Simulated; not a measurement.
# KCl (Pm-3m): from the listed cell to zero pressure, part 2 of 2

Where does the pressure of KCl (Pm-3m) vanish?

DFT r²SCAN, scalar-relativistic, plane waves, PAW. The steps go on from the part before.

## (6) Another level, run 5

input.yaml reads:

```yaml
crystal:
  lattice:
    - [3.8354555061, 0.0, 0.0]
    - [0.0, 3.8354555061, 0.0]
    - [0.0, 0.0, 3.8354555061]
  atoms:
    - { symbol: K, position: [0.0, 0.0, 0.0] }
    - { symbol: Cl, position: [0.5, 0.5, 0.5] }
basis:
  ecutwfc: 500
  ecutrho_ratio: 4
kpoints:
  mp_grid: { grid: [6, 6, 6] }
hamiltonian:
  xc: r2scan
scf:
  occupations: { method: gaussian, width: 0.05 }
output:
  forces: true
  stress: true
  eigenvalues: true
```

Launch:

```console
$ dft run input.yaml --threads 1 --pin off --max-ram 2560MiB --backend cpu --events-out ev --progress --plain --runs-dir out
```

Log:

```text
Warning: RAYON_NUM_THREADS=1 ignored (pool sized by the plan → 1); use --threads N
Engine: dft, x86_64-unknown-linux-gnu
Pseudopotentials: kind: paw
Pseudopotential: K, paw, valence charge 9, recommended cutoff 500 eV (meta_gga), K.paw
Pseudopotential: Cl, paw, valence charge 7, recommended cutoff 500 eV (meta_gga), Cl.paw
Functional definition: r2SCAN
  parameter k0 = 0.174
  parameter k1 = 0.065
  parameter a1 = 4.9479
  exchange = r2scan_x(k0 = k0, k1 = k1, a1 = a1)
  correlation = r2scan_c
Crystal: 2 atoms, lattice volume = 56.422 Å³
Basis set: ecut = 500 eV, 1365 PW (Γ), exchange–correlation on 120×120×120 points (64 copies of the dense FFT grid, shifted against one another)
Bands: 12, of which v1, the nominal top of the filled ones, is band 8 counted from 1 (7 counted from 0)
Symmetry: 48 space group operations
Space group: Pm-3m (ITA 221), of the structure as read, at distance tolerance 3.8e-5 Å
k-points: 20 of 216
Non-local potential: K, projectors of the file, l = 0: 3, l = 1: 2, l = 2: 2
Non-local potential: Cl, projectors of the file, l = 0: 2, l = 1: 2, l = 2: 2
PAW form: soft (Blöchl's): semilocal exchange-correlation on the pseudo side does not see the compensation charge
PAW frozen core: K, regenerated for the run's functional (the file was generated under x = pbe(κ = 0.804, μ = 0.2195149727645171), c = pbe(β = 0.06672455060314922))
PAW frozen core: Cl, regenerated for the run's functional (the file was generated under x = pbe(κ = 0.804, μ = 0.2195149727645171), c = pbe(β = 0.06672455060314922))
PAW one-centre angular grid: K, 302 points (default); XC on 160 Gauss nodes
PAW one-centre angular grid: Cl, 302 points (default); XC on 160 Gauss nodes
Initial density: superposition of atomic densities (neutral atoms: chi_scale 0, normalization atom), corrected by the library's trained network
Initial wavefunctions: pseudopotential atomic-orbital guess
Functional: x = r2scan, c = r2scan; τ floored in thin density (d = 2e-4 eV/Å³)
SCF iter   1: F=—  HF=-2630.349891 eV  |F-HF|=—  |Δ(HF+E_count)|=         —  Δρ=4.21e-3  dr2=5.62e-3  dr2_τ=1.22e-3  ethr=1.77e-3  ⟨swp⟩=6.7  Hψ=1583  notcnv=0
preconditioner: auto → none  [insulator: Δε(μ)=5.574 eV  Ē_g=16.184 eV  σ=0.050 eV  W_gap=1.00  n_scr=6 (ndim 8)  ℏωp=18.5 eV  f_vac=0.010  D(μ)=0.00/eV (n_scr^D=0)  ε∞_Penn≈2.3]
SCF iter   2: F=—  HF=-2630.364975 eV  |F-HF|=—  |Δ(HF+E_count)|=   1.51e-2  Δρ=1.69e-3  dr2=7.11e-4  dr2_τ=7.81e-5  ethr=3.51e-5  ⟨swp⟩=2.0  Hψ=617  notcnv=0
SCF iter   3: F=—  HF=-2630.365046 eV  |F-HF|=—  |Δ(HF+E_count)|=   7.08e-5  Δρ=5.08e-4  dr2=6.23e-5  dr2_τ=1.29e-5  ethr=4.44e-6  ⟨swp⟩=2.1  Hψ=364  notcnv=0
SCF iter   4: F=—  HF=-2630.365053 eV  |F-HF|=—  |Δ(HF+E_count)|=   7.36e-6  Δρ=8.68e-5  dr2=1.58e-6  dr2_τ=1.02e-6  ethr=3.89e-7  ⟨swp⟩=2.0  Hψ=306  notcnv=0
iter 5 did not close the SCF: its close was put off for the readings that it lacked (scf_convergence_deferred on its scf_iter line)
SCF iter   5: F=-2630.365054 eV  HF=-2630.365054 eV  |F-HF|=3.35e-8  |Δ(HF+E_count)|=   1.03e-6  Δρ=1.15e-5  dr2=2.07e-8  dr2_τ=8.28e-9  ethr=9.89e-9  ⟨swp⟩=2.3  Hψ=406  notcnv=0
SCF iter   6: F=-2630.365054 eV  HF=-2630.365054 eV  |F-HF|=6.81e-10  |Δ(HF+E_count)|=   3.70e-8  Δρ=1.15e-6  dr2=3.74e-10  dr2_τ=9.85e-11  ethr=1.30e-10  ⟨swp⟩=1.9  Hψ=874  notcnv=0
SCF 1 converged in 6 iterations: F = -2630.365054 eV  dr2 = 3.74e-10
SCF converged after 6 iterations
Free energy (F): -2630.365054 eV
Harris-Foulkes:  -2630.365054 eV  (|F-HF|=6.81e-10)
Internal energy: -2630.365054 eV  (E = F + TS)
E sigma→0 (E₀):  -2630.365054 eV
Fermi energy:    4.546095 eV
--- Per-component energies (eV) ---
  E_band       = -131.355800
  E_kinetic    = 415.079499
  E_local      = -758.173160  (includes V_loc(G=0)·N_el)
  E_nonlocal   = 40.726591
  E_hartree    = 247.565012
  E_xc         = -238.785312
  E_vxc        = -322.123412  (∫ρ·V_xc dr)
  E_paw        = -1454.374287  (= ΣΔE_a)
  E_vpaw       = -20.406332  (= ΣTr[D̂ρ^β])
  E_aug_tail   = 0.000034  (compensation charges beyond the density's cutoff)
  E_vtau       = 18.411326  (kinetic-family band-sum trace: ∫τ·v_τ [+ j·A + Jᵃ·Aᵃ] dr)
  E_ewald      = -882.070840
  E_core_change = -0.332592  (= ΣΔE_core)
  E_smearing   = -0.000000  (= −TS)
  E_closure    = 0.000000  (closes the sum)
  Σ components = -2630.365054   (vs F -2630.365054, Δ=0.00e0)
--- Forces (eV/Å), atoms counted from 1 ---
  atom   1  K     -0.00000000     0.00000000    -0.00000000
  atom   2  Cl     0.00000000    -0.00000000     0.00000000
  max |Σ_I F_I| component: 5.42e-30 eV/Å
--- Stress (GPa, compression-positive) ---
       -1.023777       0.000000       0.000000
        0.000000      -1.023777       0.000000
        0.000000       0.000000      -1.023777
  P = ⅓ Tr σ = -1.0238 GPa (-10.238 kbar)
--- Band table (eV; the first three rows and the last of 20) ---
  k-point 0: bands = ["-27.3343", "-11.3636", "-9.9517", "-9.9517", "-9.9517", "1.5581", "1.5581", "1.5581", "7.3282", "8.8959", "8.8959", "13.1571"]
  k-point 1: bands = ["-27.3296", "-11.3944", "-9.9441", "-9.9441", "-9.9282", "1.0891", "1.5573", "1.5573", "7.9379", "9.1271", "9.4517", "13.0640"]
  k-point 2: bands = ["-27.3202", "-11.4602", "-9.9287", "-9.9287", "-9.8720", "0.3266", "1.5550", "1.5550", "9.2254", "9.7583", "10.5232", "12.9947"]
  k-point 19: bands = ["-27.2814", "-10.9484", "-10.1201", "-10.1201", "-10.1201", "0.4318", "0.4318", "0.4318", "11.2043", "11.2043", "11.2043", "12.4723"]
```

Run time: 1.2 s. Hardware: 1 thread of AMD EPYC 9R45 (Zen 5), shared host; peak memory 0.43 GiB.

Read off: volume 28.211 Å³/atom, pressure -1.02 GPa, gap on the mesh 5.56 eV.

## (7) Volume adjusted, run 6

input.yaml: that of step 6 with these lines changed.

```diff
@@ -2,5 +2,5 @@
   lattice:
-    - [3.8354555061, 0.0, 0.0]
-    - [0.0, 3.8354555061, 0.0]
-    - [0.0, 0.0, 3.8354555061]
+    - [3.8267096836, 0.0, 0.0]
+    - [0.0, 3.8267096836, 0.0]
+    - [0.0, 0.0, 3.8267096836]
   atoms:
```

Launch:

```console
$ dft run input.yaml --threads 1 --pin off --max-ram 2560MiB --backend cpu --events-out ev --progress --plain --runs-dir out
```

Log:

```text
Warning: RAYON_NUM_THREADS=1 ignored (pool sized by the plan → 1); use --threads N
[... 10 set-up lines as earlier in the session ...]
Crystal: 2 atoms, lattice volume = 56.037 Å³
Basis set: ecut = 500 eV, 1365 PW (Γ), exchange–correlation on 120×120×120 points (64 copies of the dense FFT grid, shifted against one another)
Bands: 12, of which v1, the nominal top of the filled ones, is band 8 counted from 1 (7 counted from 0)
[... 2 set-up lines as earlier in the session ...]
k-points: 20 of 216
[... 10 set-up lines as earlier in the session ...]
SCF iter   1: F=—  HF=-2630.352183 eV  |F-HF|=—  |Δ(HF+E_count)|=         —  Δρ=4.24e-3  dr2=5.66e-3  dr2_τ=1.25e-3  ethr=1.77e-3  ⟨swp⟩=6.8  Hψ=1587  notcnv=0
preconditioner: auto → none  [insulator: Δε(μ)=5.605 eV  Ē_g=16.200 eV  σ=0.050 eV  W_gap=1.00  n_scr=6 (ndim 8)  ℏωp=18.6 eV  f_vac=0.009  D(μ)=0.00/eV (n_scr^D=0)  ε∞_Penn≈2.3]
SCF iter   2: F=—  HF=-2630.367289 eV  |F-HF|=—  |Δ(HF+E_count)|=   1.51e-2  Δρ=1.70e-3  dr2=7.01e-4  dr2_τ=7.85e-5  ethr=3.54e-5  ⟨swp⟩=2.0  Hψ=617  notcnv=0
SCF iter   3: F=—  HF=-2630.367361 eV  |F-HF|=—  |Δ(HF+E_count)|=   7.24e-5  Δρ=5.12e-4  dr2=6.14e-5  dr2_τ=1.24e-5  ethr=4.38e-6  ⟨swp⟩=2.0  Hψ=353  notcnv=0
SCF iter   4: F=—  HF=-2630.367373 eV  |F-HF|=—  |Δ(HF+E_count)|=   1.13e-5  Δρ=8.42e-5  dr2=1.53e-6  dr2_τ=1.03e-6  ethr=3.84e-7  ⟨swp⟩=2.0  Hψ=306  notcnv=0
iter 5 did not close the SCF: its close was put off for the readings that it lacked (scf_convergence_deferred on its scf_iter line)
SCF iter   5: F=-2630.367374 eV  HF=-2630.367374 eV  |F-HF|=3.28e-8  |Δ(HF+E_count)|=   9.19e-7  Δρ=1.14e-5  dr2=1.95e-8  dr2_τ=7.88e-9  ethr=9.57e-9  ⟨swp⟩=2.2  Hψ=394  notcnv=0
SCF iter   6: F=-2630.367374 eV  HF=-2630.367374 eV  |F-HF|=5.72e-10  |Δ(HF+E_count)|=   3.56e-8  Δρ=1.06e-6  dr2=2.57e-10  dr2_τ=8.85e-11  ethr=1.22e-10  ⟨swp⟩=2.4  Hψ=942  notcnv=0
SCF 1 converged in 6 iterations: F = -2630.367374 eV  dr2 = 2.57e-10
SCF converged after 6 iterations
Free energy (F): -2630.367374 eV
Harris-Foulkes:  -2630.367374 eV  (|F-HF|=5.72e-10)
Internal energy: -2630.367374 eV  (E = F + TS)
E sigma→0 (E₀):  -2630.367374 eV
Fermi energy:    4.615584 eV
--- Per-component energies (eV) ---
  E_band       = -130.464628
  E_kinetic    = 415.161337
  E_local      = -755.098852  (includes V_loc(G=0)·N_el)
  E_nonlocal   = 40.734320
  E_hartree    = 246.454747
  E_xc         = -238.820701
  E_vxc        = -322.156853  (∫ρ·V_xc dr)
  E_paw        = -1454.378883  (= ΣΔE_a)
  E_vpaw       = -20.411211  (= ΣTr[D̂ρ^β])
  E_aug_tail   = 0.000035  (compensation charges beyond the density's cutoff)
  E_vtau       = 18.397358  (kinetic-family band-sum trace: ∫τ·v_τ [+ j·A + Jᵃ·Aᵃ] dr)
  E_ewald      = -884.086784
  E_core_change = -0.332592  (= ΣΔE_core)
  E_smearing   = -0.000000  (= −TS)
  E_closure    = 0.000000  (closes the sum)
  Σ components = -2630.367374   (vs F -2630.367374, Δ=0.00e0)
--- Forces (eV/Å), atoms counted from 1 ---
  atom   1  K     -0.00000000     0.00000000    -0.00000000
  atom   2  Cl     0.00000000     0.00000000     0.00000000
  max |Σ_I F_I| component: 3.39e-30 eV/Å
--- Stress (GPa, compression-positive) ---
       -0.901202       0.000000       0.000000
        0.000000      -0.901202       0.000000
        0.000000       0.000000      -0.901202
  P = ⅓ Tr σ = -0.9012 GPa (-9.012 kbar)
--- Band table (eV; the first three rows and the last of 20) ---
  k-point 0: bands = ["-27.2682", "-11.3225", "-9.8844", "-9.8844", "-9.8844", "1.6108", "1.6108", "1.6108", "7.4131", "8.9438", "8.9438", "13.2285"]
  k-point 1: bands = ["-27.2634", "-11.3537", "-9.8765", "-9.8765", "-9.8607", "1.1365", "1.6097", "1.6097", "8.0261", "9.1764", "9.5070", "13.1359"]
  k-point 2: bands = ["-27.2537", "-11.4204", "-9.8608", "-9.8608", "-9.8038", "0.3658", "1.6065", "1.6065", "9.3174", "9.8119", "10.5977", "13.0695"]
  k-point 19: bands = ["-27.2137", "-10.8997", "-10.0562", "-10.0562", "-10.0562", "0.4696", "0.4696", "0.4696", "11.2808", "11.2808", "11.2808", "12.5567"]
```

Run time: 1.2 s. Hardware: 1 thread of AMD EPYC 9R45 (Zen 5), shared host; peak memory 0.43 GiB.

Result: volume 28.019 Å³/atom, pressure -0.90 GPa, mesh gap 5.60 eV.

## (8) Volume adjusted, run 7

input.yaml: that of step 7 with these lines changed.

```diff
@@ -2,5 +2,5 @@
   lattice:
-    - [3.8267096836, 0.0, 0.0]
-    - [0.0, 3.8267096836, 0.0]
-    - [0.0, 0.0, 3.8267096836]
+    - [3.7700410084, 0.0, 0.0]
+    - [0.0, 3.7700410084, 0.0]
+    - [0.0, 0.0, 3.7700410084]
   atoms:
```

Launch:

```console
$ dft run input.yaml --threads 1 --pin off --max-ram 2560MiB --backend cpu --events-out ev --progress --plain --runs-dir out
```

Log:

```text
Warning: RAYON_NUM_THREADS=1 ignored (pool sized by the plan → 1); use --threads N
[... 10 set-up lines as earlier in the session ...]
Crystal: 2 atoms, lattice volume = 53.584 Å³
Basis set: ecut = 500 eV, 1357 PW (Γ), exchange–correlation on 120×120×120 points (64 copies of the dense FFT grid, shifted against one another)
Bands: 12, of which v1, the nominal top of the filled ones, is band 8 counted from 1 (7 counted from 0)
[... 2 set-up lines as earlier in the session ...]
k-points: 20 of 216
[... 10 set-up lines as earlier in the session ...]
SCF iter   1: F=—  HF=-2630.358757 eV  |F-HF|=—  |Δ(HF+E_count)|=         —  Δρ=4.28e-3  dr2=5.36e-3  dr2_τ=1.46e-3  ethr=1.77e-3  ⟨swp⟩=6.3  Hψ=1570  notcnv=0
preconditioner: auto → none  [insulator: Δε(μ)=5.813 eV  Ē_g=16.308 eV  σ=0.050 eV  W_gap=1.00  n_scr=6 (ndim 8)  ℏωp=19.0 eV  f_vac=0.003  D(μ)=0.00/eV (n_scr^D=0)  ε∞_Penn≈2.4]
SCF iter   2: F=—  HF=-2630.374407 eV  |F-HF|=—  |Δ(HF+E_count)|=   1.57e-2  Δρ=1.75e-3  dr2=7.05e-4  dr2_τ=7.10e-5  ethr=3.35e-5  ⟨swp⟩=2.0  Hψ=617  notcnv=0
SCF iter   3: F=—  HF=-2630.374460 eV  |F-HF|=—  |Δ(HF+E_count)|=   5.27e-5  Δρ=4.64e-4  dr2=4.90e-5  dr2_τ=1.09e-5  ethr=4.41e-6  ⟨swp⟩=2.3  Hψ=367  notcnv=0
SCF iter   4: F=—  HF=-2630.374466 eV  |F-HF|=—  |Δ(HF+E_count)|=   5.88e-6  Δρ=8.43e-5  dr2=1.59e-6  dr2_τ=9.85e-7  ethr=3.06e-7  ⟨swp⟩=2.1  Hψ=312  notcnv=0
iter 5 did not close the SCF: its close was put off for the readings that it lacked (scf_convergence_deferred on its scf_iter line)
SCF iter   5: F=-2630.374466 eV  HF=-2630.374466 eV  |F-HF|=2.81e-8  |Δ(HF+E_count)|=   6.64e-7  Δρ=1.17e-5  dr2=2.02e-8  dr2_τ=7.99e-9  ethr=9.95e-9  ⟨swp⟩=2.8  Hψ=382  notcnv=0
SCF iter   6: F=-2630.374466 eV  HF=-2630.374466 eV  |F-HF|=5.83e-10  |Δ(HF+E_count)|=   3.07e-8  Δρ=1.52e-6  dr2=7.81e-10  dr2_τ=1.22e-10  ethr=1.26e-10  ⟨swp⟩=1.3  Hψ=815  notcnv=0
SCF 1 converged in 6 iterations: F = -2630.374466 eV  dr2 = 7.81e-10
SCF converged after 6 iterations
Free energy (F): -2630.374466 eV
Harris-Foulkes:  -2630.374466 eV  (|F-HF|=5.83e-10)
Internal energy: -2630.374466 eV  (E = F + TS)
E sigma→0 (E₀):  -2630.374466 eV
Fermi energy:    5.086291 eV
--- Per-component energies (eV) ---
  E_band       = -124.495712
  E_kinetic    = 415.733001
  E_local      = -734.939655  (includes V_loc(G=0)·N_el)
  E_nonlocal   = 40.788215
  E_hartree    = 239.227077
  E_xc         = -239.063899
  E_vxc        = -322.391974  (∫ρ·V_xc dr)
  E_paw        = -1454.410877  (= ΣΔE_a)
  E_vpaw       = -20.445083  (= ΣTr[D̂ρ^β])
  E_aug_tail   = 0.000035  (compensation charges beyond the density's cutoff)
  E_vtau       = 18.306199  (kinetic-family band-sum trace: ∫τ·v_τ [+ j·A + Jᵃ·Aᵃ] dr)
  E_ewald      = -897.375772
  E_core_change = -0.332592  (= ΣΔE_core)
  E_smearing   = -0.000000  (= −TS)
  E_closure    = -0.000000  (closes the sum)
  Σ components = -2630.374466   (vs F -2630.374466, Δ=0.00e0)
--- Forces (eV/Å), atoms counted from 1 ---
  atom   1  K     -0.00000000     0.00000000    -0.00000000
  atom   2  Cl     0.00000000    -0.00000000    -0.00000000
  max |Σ_I F_I| component: 1.41e-30 eV/Å
--- Stress (GPa, compression-positive) ---
        0.015661      -0.000000       0.000000
       -0.000000       0.015661       0.000000
        0.000000       0.000000       0.015661
  P = ⅓ Tr σ = 0.0157 GPa (0.157 kbar)
--- Band table (eV; the first three rows and the last of 20) ---
  k-point 0: bands = ["-26.8287", "-11.0455", "-9.4361", "-9.4361", "-9.4361", "1.9681", "1.9681", "1.9681", "7.9889", "9.2633", "9.2633", "13.7044"]
  k-point 1: bands = ["-26.8228", "-11.0797", "-9.4268", "-9.4268", "-9.4107", "1.4575", "1.9639", "1.9639", "8.6225", "9.5051", "9.8775", "13.6154"]
  k-point 2: bands = ["-26.8109", "-11.1535", "-9.4081", "-9.4081", "-9.3479", "0.6312", "1.9545", "1.9545", "9.9365", "10.1689", "11.0972", "13.5681"]
  k-point 19: bands = ["-26.7628", "-10.5705", "-9.6317", "-9.6317", "-9.6317", "0.7239", "0.7239", "0.7239", "11.7936", "11.7936", "11.7936", "13.1212"]
```

Run time: 1.2 s. Hardware: 1 thread of AMD EPYC 9R45 (Zen 5), shared host; peak memory 0.42 GiB.

This gives: volume 26.792 Å³/atom, pressure 0.02 GPa, mesh gap 5.81 eV.

## (9) The runs together

```
run  functional  volume (Å³/atom)  pressure (GPa)  energy from the first of its functional (meV/atom)  k mesh
  1         PBE            23.995            4.46                                                 0.0   6×6×6
  2         PBE            24.709            3.41                                               -17.5   6×6×6
  3         PBE            27.674            0.38                                               -49.6   6×6×6
  4         PBE            28.211            0.00                                               -50.2   6×6×6
  5      r2SCAN            28.211           -1.02                                                 0.0   6×6×6
  6      r2SCAN            28.019           -0.90                                                -1.2   6×6×6
  7      r2SCAN            26.792            0.02                                                -4.7   6×6×6
```

The functional changes along the chain: a cheaper one finds the volume first.

## (10) Results

This closing draws on all 2 parts. Changes of volume or cell count from the first structure of part 1.

| quantity | value |
| --- | --- |
| volume | 26.792 Å³/atom |
| pressure | 0.02 GPa |
| conventional cell | a = 3.770 Å, b = 3.770 Å, c = 3.770 Å, α = 90.00°, β = 90.00°, γ = 90.00° |
| gap on the mesh | 5.81 eV |

The volume went from 24.00 to 26.79 Å³/atom (+11.7 %), where 0.02 GPa is left.

The gaps are Kohn-Sham values of a semilocal functional, not quasiparticle or optical gaps. Such gaps usually fall short of the measured ones.
